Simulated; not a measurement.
# MnGa4: convergence and cost, part 2 of 2

Aim, for MnGa4: see how the k-point mesh shifted by half a step moves the results.

DFT r2SCAN, scalar-relativistic, plane waves, PAW.

### Step 5. K-point mesh shifted by half a step: 8×8×8

Input file input.yaml:

```yaml
crystal:
  lattice:
    - [-2.77186439, 2.77186439, 2.77186439]
    - [2.77186439, -2.77186439, 2.77186439]
    - [2.77186439, 2.77186439, -2.77186439]
  atoms:
    - { symbol: Mn, position: [0.0, 0.0, 0.0], spin: 1.26 }
    - { symbol: Ga, position: [0.0, 0.0, 0.5] }
    - { symbol: Ga, position: [0.0, 0.5, 0.0] }
    - { symbol: Ga, position: [0.5, 0.0, 0.0] }
    - { symbol: Ga, position: [0.5, 0.5, 0.5] }
basis:
  ecutwfc: 500
kpoints:
  mp_grid: { grid: [8, 8, 8], shift: [0.5, 0.5, 0.5] }
hamiltonian:
  xc: r2scan
scf:
  occupations: { method: gaussian, width: 0.1 }
output:
  forces: true
  stress: true
  eigenvalues: true
  populations: true
magnetization:
  spin_polarized: true
```

Started as:

```
> dft run input.yaml --threads 1 --pin off --max-ram 2560MiB --backend cpu --events-out ev --progress --plain --runs-dir out
```

Log:

```text
Warning: RAYON_NUM_THREADS=1 ignored (pool sized by the plan → 1); use --threads N
Engine: dft, x86_64-unknown-linux-gnu
Pseudopotentials: kind: paw
Pseudopotential: Mn, paw, valence charge 15, recommended cutoff 500 eV (meta_gga), Mn.paw
Pseudopotential: Ga, paw, valence charge 13, recommended cutoff 500 eV (meta_gga), Ga.paw
Functional definition: r2SCAN
  parameter k0 = 0.174
  parameter k1 = 0.065
  parameter a1 = 4.9479
  exchange = r2scan_x(k0 = k0, k1 = k1, a1 = a1)
  correlation = r2scan_c
Crystal: 5 atoms, lattice volume = 85.188 Å³
Basis set: ecut = 500 eV, 2171 PW (Γ), exchange–correlation on 144×144×144 points (64 copies of the dense FFT grid, shifted against one another)
Bands: 41, of which v1, the nominal top of the filled ones, is band 34 counted from 1 (33 counted from 0)
Symmetry: 48 space group operations
Space group: Im-3m (ITA 229), of the structure as read, at distance tolerance 4.4e-5 Å
Magnetic group: BNS 229.140 (UNI 1642), of the structure as read, at distance tolerance 4.4e-5 Å
k-points: 26 of 512
Non-local potential: Mn, projectors of the file, l = 0: 3, l = 1: 2, l = 2: 3, l = 3: 1
Non-local potential: Ga, projectors of the file, l = 0: 2, l = 1: 2, l = 2: 3, l = 3: 1
PAW form: soft (Blöchl's): semilocal exchange-correlation on the pseudo side does not see the compensation charge
PAW frozen core: Mn, regenerated for the run's functional (the file was generated under x = pbe(κ = 0.804, μ = 0.2195149727645171), c = pbe(β = 0.06672455060314922))
PAW frozen core: Ga, regenerated for the run's functional (the file was generated under x = pbe(κ = 0.804, μ = 0.2195149727645171), c = pbe(β = 0.06672455060314922))
PAW one-centre angular grid: Mn, 590 points (default); XC on 160 Gauss nodes
PAW one-centre angular grid: Ga, 590 points (default); XC on 160 Gauss nodes
Initial density: superposition of atomic densities (chi_scale 0.1, normalization cell)
Starting moments: Σ|m| = 1.26 μB on 1 of 5 sites
Initial wavefunctions: pseudopotential atomic-orbital guess
Functional: x = r2scan, c = r2scan; τ floored in thin density (d = 2e-4 eV/Å³)
SCF iter   1: F=—  HF=-19064.519305 eV  |F-HF|=—  |Δ(HF+E_count)|=         —  Δρ=2.49e-2 (↑2.49e-2 ↓2.45e-2)  dr2=2.52e0  dr2_τ=1.54e-2  dr2_m=3.90e-2  M=0.832 μB ∫|m|=1.378 μB  β_m=0.88  ethr=3.10e-3  ⟨swp⟩=5.9  Hψ=7266  notcnv=0
Mixer restart at iter 1: flushing history
preconditioner: auto → Kerker (q_TF=auto, 2.621 Å⁻¹)  [metal: Δε(μ)=0.028 eV  Ē_g=14.729 eV  σ=0.100 eV  W_gap=0.15  n_scr=18 (ndim 8)  ℏωp=30.9 eV  f_vac=0.000  D(μ)=2.09/eV (n_scr^D=12)]
spin=Collinear: Kerker preconditioning applied to the charge; magnetization (m = ρ↑ − ρ↓) channel mixes plain (no charge-response kernel on spin).
SCF iter   2: F=—  HF=-19064.549555 eV  |F-HF|=—  |Δ(HF+E_count)|=   3.03e-2  Δρ=1.99e-2 (↑1.99e-2 ↓1.84e-2)  dr2=2.59e0  dr2_τ=2.68e-3  dr2_m=1.31e-2  M=0.881 μB ∫|m|=1.463 μB  β_m=1.00  ethr=3.10e-3  ⟨swp⟩=2.0  Hψ=2825  notcnv=0  defer=107  κ⁻¹=1.0e0(r=1)
SCF iter   3: F=—  HF=-19064.861293 eV  |F-HF|=—  |Δ(HF+E_count)|=   3.12e-1  Δρ=1.83e-2 (↑1.83e-2 ↓1.73e-2)  dr2=2.43e0  dr2_τ=1.64e-3  dr2_m=4.59e-3  M=0.890 μB ∫|m|=1.473 μB  β_m=1.00  ethr=3.10e-3  ⟨swp⟩=2.0  Hψ=2369  notcnv=0  defer=106  κ⁻¹=1.1e-2(r=2)
SCF iter   4: F=—  HF=-19065.469573 eV  |F-HF|=—  |Δ(HF+E_count)|=   6.08e-1  Δρ=7.92e-3 (↑7.92e-3 ↓6.96e-3)  dr2=3.89e-1  dr2_τ=1.95e-3  dr2_m=4.18e-3  M=0.913 μB ∫|m|=1.475 μB  β_m=1.00  ethr=3.10e-3  ⟨swp⟩=3.2  Hψ=3219  notcnv=0  defer=111  κ⁻¹=2.3e-3(r=3)
SCF iter   5: F=—  HF=-19064.697724 eV  |F-HF|=—  |Δ(HF+E_count)|=   7.72e-1  Δρ=9.07e-3 (↑9.07e-3 ↓8.70e-3)  dr2=1.28e-1  dr2_τ=2.08e-3  dr2_m=3.66e-4  M=0.896 μB ∫|m|=1.451 μB  β_m=0.56  ethr=5.80e-4  ⟨swp⟩=2.2  Hψ=3304  notcnv=0  defer=105  κ⁻¹=8.5e-4(r=4)
SCF iter   6: F=—  HF=-19065.478779 eV  |F-HF|=—  |Δ(HF+E_count)|=         —  Δρ=3.19e-3 (↑3.19e-3 ↓2.87e-3)  dr2=2.88e-2  dr2_τ=1.34e-4  dr2_m=1.09e-3  M=0.862 μB ∫|m|=1.481 μB  β_m=1.00  ethr=1.92e-4  ⟨swp⟩=3.0  Hψ=4367  notcnv=0  defer=105
Mixer restart at iter 6: flushing history
SCF iter   7: F=—  HF=-19065.542219 eV  |F-HF|=—  |Δ(HF+E_count)|=   6.34e-2  Δρ=3.57e-3 (↑3.57e-3 ↓3.32e-3)  dr2=4.98e-2  dr2_τ=1.41e-4  dr2_m=8.92e-5  M=0.866 μB ∫|m|=1.468 μB  β_m=0.89  ethr=4.30e-5  ⟨swp⟩=1.3  Hψ=2540  notcnv=0  defer=105  κ⁻¹=1.0e0(r=1)
SCF iter   8: F=—  HF=-19065.480092 eV  |F-HF|=—  |Δ(HF+E_count)|=   6.21e-2  Δρ=4.36e-3 (↑4.36e-3 ↓3.49e-3)  dr2=5.61e-2  dr2_τ=1.65e-4  dr2_m=4.57e-4  M=0.865 μB ∫|m|=1.469 μB  β_m=1.00  ethr=4.30e-5  ⟨swp⟩=2.0  Hψ=2577  notcnv=0  defer=107  κ⁻¹=1.3e-1(r=2)
SCF iter   9: F=—  HF=-19065.620759 eV  |F-HF|=—  |Δ(HF+E_count)|=   1.41e-1  Δρ=1.72e-3 (↑1.72e-3 ↓1.50e-3)  dr2=1.47e-2  dr2_τ=1.73e-5  dr2_m=6.00e-5  M=0.865 μB ∫|m|=1.487 μB  β_m=1.00  ethr=4.30e-5  ⟨swp⟩=2.0  Hψ=4108  notcnv=0  defer=108  κ⁻¹=4.2e-3(r=3)
SCF iter  10: F=—  HF=-19065.636719 eV  |F-HF|=—  |Δ(HF+E_count)|=   1.60e-2  Δρ=8.72e-4 (↑8.72e-4 ↓7.96e-4)  dr2=4.41e-3  dr2_τ=1.05e-5  dr2_m=2.26e-5  M=0.867 μB ∫|m|=1.502 μB  β_m=1.00  ethr=2.20e-5  ⟨swp⟩=2.0  Hψ=2841  notcnv=0  defer=108  κ⁻¹=2.9e-3(r=4)
SCF iter  11: F=—  HF=-19065.637591 eV  |F-HF|=—  |Δ(HF+E_count)|=   8.72e-4  Δρ=5.74e-4 (↑4.56e-4 ↓5.74e-4)  dr2=9.62e-4  dr2_τ=2.87e-6  dr2_m=5.97e-6  M=0.873 μB ∫|m|=1.512 μB  β_m=1.00  ethr=6.58e-6  ⟨swp⟩=2.4  Hψ=4030  notcnv=0  defer=108  κ⁻¹=5.6e-4(r=5)
SCF iter  12: F=—  HF=-19065.638065 eV  |F-HF|=—  |Δ(HF+E_count)|=   4.74e-4  Δρ=2.39e-4 (↑2.24e-4 ↓2.39e-4)  dr2=1.79e-4  dr2_τ=8.02e-7  dr2_m=4.00e-7  M=0.872 μB ∫|m|=1.506 μB  β_m=1.00  ethr=1.44e-6  ⟨swp⟩=2.0  Hψ=2459  notcnv=0  defer=108  κ⁻¹=2.3e-4(r=6)
SCF iter  13: F=—  HF=-19065.638036 eV  |F-HF|=—  |Δ(HF+E_count)|=   2.84e-5  Δρ=1.51e-4 (↑1.51e-4 ↓1.16e-4)  dr2=6.75e-5  dr2_τ=2.29e-7  dr2_m=7.17e-7  M=0.871 μB ∫|m|=1.505 μB  β_m=1.00  ethr=2.68e-7  ⟨swp⟩=2.0  Hψ=2397  notcnv=0  defer=108  κ⁻¹=4.0e-5(r=7)
SCF iter  14: F=—  HF=-19065.638086 eV  |F-HF|=—  |Δ(HF+E_count)|=   4.98e-5  Δρ=3.11e-5 (↑2.75e-5 ↓3.11e-5)  dr2=1.58e-6  dr2_τ=8.79e-9  dr2_m=6.35e-8  M=0.870 μB ∫|m|=1.504 μB  β_m=1.00  ethr=1.01e-7  ⟨swp⟩=2.0  Hψ=3883  notcnv=0  defer=108  κ⁻¹=9.6e-6(r=8)
SCF iter  15: F=—  HF=-19065.638086 eV  |F-HF|=—  |Δ(HF+E_count)|=   3.65e-8  Δρ=1.70e-5 (↑1.70e-5 ↓1.54e-5)  dr2=4.07e-7  dr2_τ=3.75e-9  dr2_m=5.37e-8  M=0.871 μB ∫|m|=1.505 μB  β_m=1.00  ethr=2.36e-9  ⟨swp⟩=2.0  Hψ=3881  notcnv=0  defer=108  κ⁻¹=2.8e-6(r=8)
SCF iter  16: F=—  HF=-19065.638088 eV  |F-HF|=—  |Δ(HF+E_count)|=   2.24e-6  Δρ=2.22e-5 (↑1.21e-5 ↓2.22e-5)  dr2=1.09e-6  dr2_τ=3.26e-9  dr2_m=2.32e-8  M=0.871 μB ∫|m|=1.504 μB  β_m=1.00  ethr=6.08e-10  ⟨swp⟩=2.0  Hψ=3890  notcnv=0  defer=108  κ⁻¹=5.3e-7(r=8)
SCF iter  17: F=—  HF=-19065.638090 eV  |F-HF|=—  |Δ(HF+E_count)|=   1.37e-6  Δρ=1.78e-5 (↑1.78e-5 ↓1.74e-5)  dr2=1.05e-6  dr2_τ=2.10e-9  dr2_m=8.51e-10  M=0.871 μB ∫|m|=1.504 μB  β_m=1.00  ethr=6.08e-10  ⟨swp⟩=2.0  Hψ=3857  notcnv=0  defer=108  κ⁻¹=2.5e-7(r=8)
SCF iter  18: F=—  HF=-19065.638090 eV  |F-HF|=—  |Δ(HF+E_count)|=   5.29e-7  Δρ=9.10e-6 (↑9.10e-6 ↓6.50e-6)  dr2=1.95e-7  dr2_τ=4.75e-10  dr2_m=1.57e-9  M=0.871 μB ∫|m|=1.504 μB  β_m=1.00  ethr=6.08e-10  ⟨swp⟩=2.0  Hψ=2608  notcnv=0  defer=108  κ⁻¹=9.8e-8(r=8)
SCF iter  19: F=—  HF=-19065.638091 eV  |F-HF|=—  |Δ(HF+E_count)|=   1.48e-7  Δρ=2.93e-6 (↑2.93e-6 ↓2.60e-6)  dr2=2.45e-8  dr2_τ=4.40e-11  dr2_m=1.29e-10  M=0.871 μB ∫|m|=1.504 μB  β_m=1.00  ethr=2.91e-10  ⟨swp⟩=2.0  Hψ=3864  notcnv=0  defer=108  κ⁻¹=3.1e-7(r=8)
SCF iter  20: F=-19065.638091 eV  HF=-19065.638091 eV  |F-HF|=2.06e-8  |Δ(HF+E_count)|=   3.12e-8  Δρ=3.18e-6 (↑3.18e-6 ↓2.50e-6)  dr2=3.27e-8  dr2_τ=8.27e-11  dr2_m=1.13e-10  M=0.871 μB ∫|m|=1.504 μB  ethr=3.66e-11  ⟨swp⟩=7.8  Hψ=7736  notcnv=0
SCF 1 converged in 20 iterations: F = -19065.638091 eV  dr2 = 3.27e-8
this state was not tested for a lower state beside it, because the mixer in use, unlike msr1, does not test its closes by its own steps (another_mixer; see scf.mixing.algorithm and scf.lower_state_search)
SCF converged after 20 iterations
Magnetization: 0.8705 μB (33.9353 up, 33.0647 down)
Absolute magnetization: 1.4965 μB (∫|ρ↑−ρ↓|, with the PAW one-centre terms)
Spin contamination: 0.1494 ħ² per cell (⟨S²⟩ above its minimum at these occupations)
Per-site moments (μB) at R_I (Å): [(1.1309685940912833, 0.990208303254001), (-0.030796833674817593, 0.990208303254001), (-0.030796833674816997, 0.990208303254001), (-0.030796833674817753, 0.990208303254001), (-0.030796833674817187, 0.990208303254001)]
Free energy (F): -19065.638091 eV
Harris-Foulkes:  -19065.638091 eV  (|F-HF|=2.06e-8)
Internal energy: -19065.632759 eV  (E = F + TS)
E sigma→0 (E₀):  -19065.635425 eV
Entropy (-TS):   -0.005332 eV (-1.066 meV/atom)
Fermi energy:    11.009817 eV
--- Per-component energies (eV) ---
  E_band       = -419.910422
  E_kinetic    = 772.120694
  E_local      = -9722.445415  (includes V_loc(G=0)·N_el)
  E_nonlocal   = 1938.420794
  E_hartree    = 4483.434232
  E_xc         = -363.169578
  E_vxc        = -406.037118  (∫ρ·V_xc dr)
  E_paw        = -9313.316069  (= ΣΔE_a)
  E_vpaw       = -1993.353094  (= ΣTr[D̂ρ^β])
  E_aug_tail   = -0.000143  (compensation charges beyond the density's cutoff)
  E_vtau       = 24.504322  (kinetic-family band-sum trace: ∫τ·v_τ [+ j·A + Jᵃ·Aᵃ] dr)
  E_ewald      = -6857.781953
  E_core_change = -2.895323  (= ΣΔE_core)
  E_smearing   = -0.005332  (= −TS)
  E_closure    = 0.000000  (closes the sum)
  Σ components = -19065.638091   (vs F -19065.638091, Δ=0.00e0)
--- Forces (eV/Å), atoms counted from 1 ---
  atom   1  Mn    -0.00000000     0.00000000     0.00000000
  atom   2  Ga     0.00000000     0.00000000    -0.00000000
  atom   3  Ga     0.00000000    -0.00000000    -0.00000000
  atom   4  Ga     0.00000000    -0.00000000    -0.00000000
  atom   5  Ga     0.00000000    -0.00000000     0.00000000
  max |Σ_I F_I| component: 1.58e-29 eV/Å
--- Stress (GPa, compression-positive) ---
        0.126157      -0.000000       0.000000
       -0.000000       0.126157      -0.000000
       -0.000000       0.000000       0.126157
  P = ⅓ Tr σ = 0.1262 GPa (1.262 kbar)
--- Band table (eV; the first three rows and the last of 52) ---
  k-point 0 ↑: bands = ["-71.9079", "-39.4254", "-39.4251", "-39.4251", "-4.6978", "-4.6978", "-4.5996", "-4.5921", "-4.5921", "-4.5321", "-4.5316", "-4.5316", "-4.3793", "-4.3793", "-4.3745", "-4.3727", "-4.3720", "-4.3720", "-4.2457", "-4.2457", "-4.2449", "-4.1123", "-4.1123", "-4.1103", "-0.1892", "6.3162", "6.3162", "6.5009", "8.5526", "8.7744", "8.7744", "9.0680", "9.0680", "10.2377", "10.5036", "10.5036", "12.8393", "12.8393", "12.9792", "15.8530", "16.4498"]
  k-point 1 ↑: bands = ["-71.9079", "-39.4259", "-39.4254", "-39.4252", "-4.6730", "-4.6423", "-4.5668", "-4.5593", "-4.5493", "-4.5415", "-4.4930", "-4.4919", "-4.3983", "-4.3958", "-4.3842", "-4.3762", "-4.3632", "-4.3588", "-4.2762", "-4.2583", "-4.2561", "-4.1871", "-4.1500", "-4.1449", "0.2901", "5.0526", "5.8003", "6.0626", "8.2138", "8.6628", "8.7168", "8.9733", "9.0261", "10.7477", "10.9883", "11.2412", "13.3304", "13.3506", "13.7720", "16.3487", "17.0516"]
  k-point 2 ↑: bands = ["-71.9079", "-39.4264", "-39.4257", "-39.4252", "-4.6389", "-4.5714", "-4.5644", "-4.5240", "-4.5030", "-4.4764", "-4.4447", "-4.4441", "-4.4357", "-4.4224", "-4.3927", "-4.3797", "-4.3453", "-4.3364", "-4.3266", "-4.2940", "-4.2772", "-4.2739", "-4.1983", "-4.1883", "1.0809", "3.5665", "5.4220", "5.7461", "7.9652", "8.6702", "8.7018", "8.8592", "8.9009", "11.2768", "11.3329", "11.8657", "13.7313", "14.4561", "14.9848", "15.3309", "15.8717"]
  k-point 25 ↓: bands = ["-70.2834", "-37.8101", "-37.8101", "-37.8101", "-4.6875", "-4.6766", "-4.6766", "-4.5720", "-4.5627", "-4.5627", "-4.4466", "-4.4299", "-4.4299", "-4.3963", "-4.3836", "-4.3836", "-4.3596", "-4.3446", "-4.3446", "-4.2630", "-4.2615", "-4.2174", "-4.0980", "-4.0820", "3.2751", "3.9457", "3.9457", "5.5029", "6.1676", "6.6164", "8.7752", "8.8861", "8.8861", "12.3515", "12.3785", "13.6077", "14.6733", "14.6733", "15.6491", "18.1009", "18.8651"]
--- Löwdin populations: 5 sites ---
  site symbol       q [e]    m [muB]
     0     Mn     14.5273     1.1992
     1     Ga     13.0841    -0.0782
     2     Ga     13.0841    -0.0782
     3     Ga     13.0841    -0.0782
     4     Ga     13.0841    -0.0782
  spilling = 0.002036 (of n_electrons = 67.000000)
```

It took 92 s on 1 thread of Intel Xeon at 2.50GHz (Skylake/Cascade Lake), shared host; peak memory 0.73 GiB.

This run gives -3813.1271 eV/atom at zero smearing, pressure 0.13 GPa and no gap on the mesh. Site moments in spheres: Mn +1.13 μB; cell moment 0.87 μB. The log warns that the state wasn't tested for a lower one.

### Step 6. What the k-point mesh shifted by half a step changes

ΔE: energy per atom at zero smearing, less that of the base run (10×10×10 mesh through Γ, Gaussian smearing of 0.1 eV). Pressure is positive in compression.

| shifted mesh | ΔE (meV/atom) | pressure (GPa) | cell moment (μB) | irreducible points | SCF cycles | CPU time |
| --- | --- | --- | --- | --- | --- | --- |
| 4×4×4 | 19.2 | 0.01 | 0.71 | 6 | 20 | 31 s |
| 6×6×6 | 0.34 | 0.05 | 0.81 | 14 | 20 | 58 s |
| 8×8×8 | -1.23 | 0.13 | 0.87 | 26 | 20 | 91 s |

The times were taken beside other jobs on the same host; read them as orders of magnitude.

### Step 7. Summary of results

What follows sums up all 2 parts.

| quantity | value |
| --- | --- |
| largest energy shift, k-point mesh shifted by half a step | 19.2 meV/atom at 4×4×4 |

In words: The densest shifted mesh lands 1.23 meV/atom from the base run. The cell's moment varies from 0.71 to 0.87 μB over the series. Other magnetic orders or occupations could lie lower; they were not searched in full.
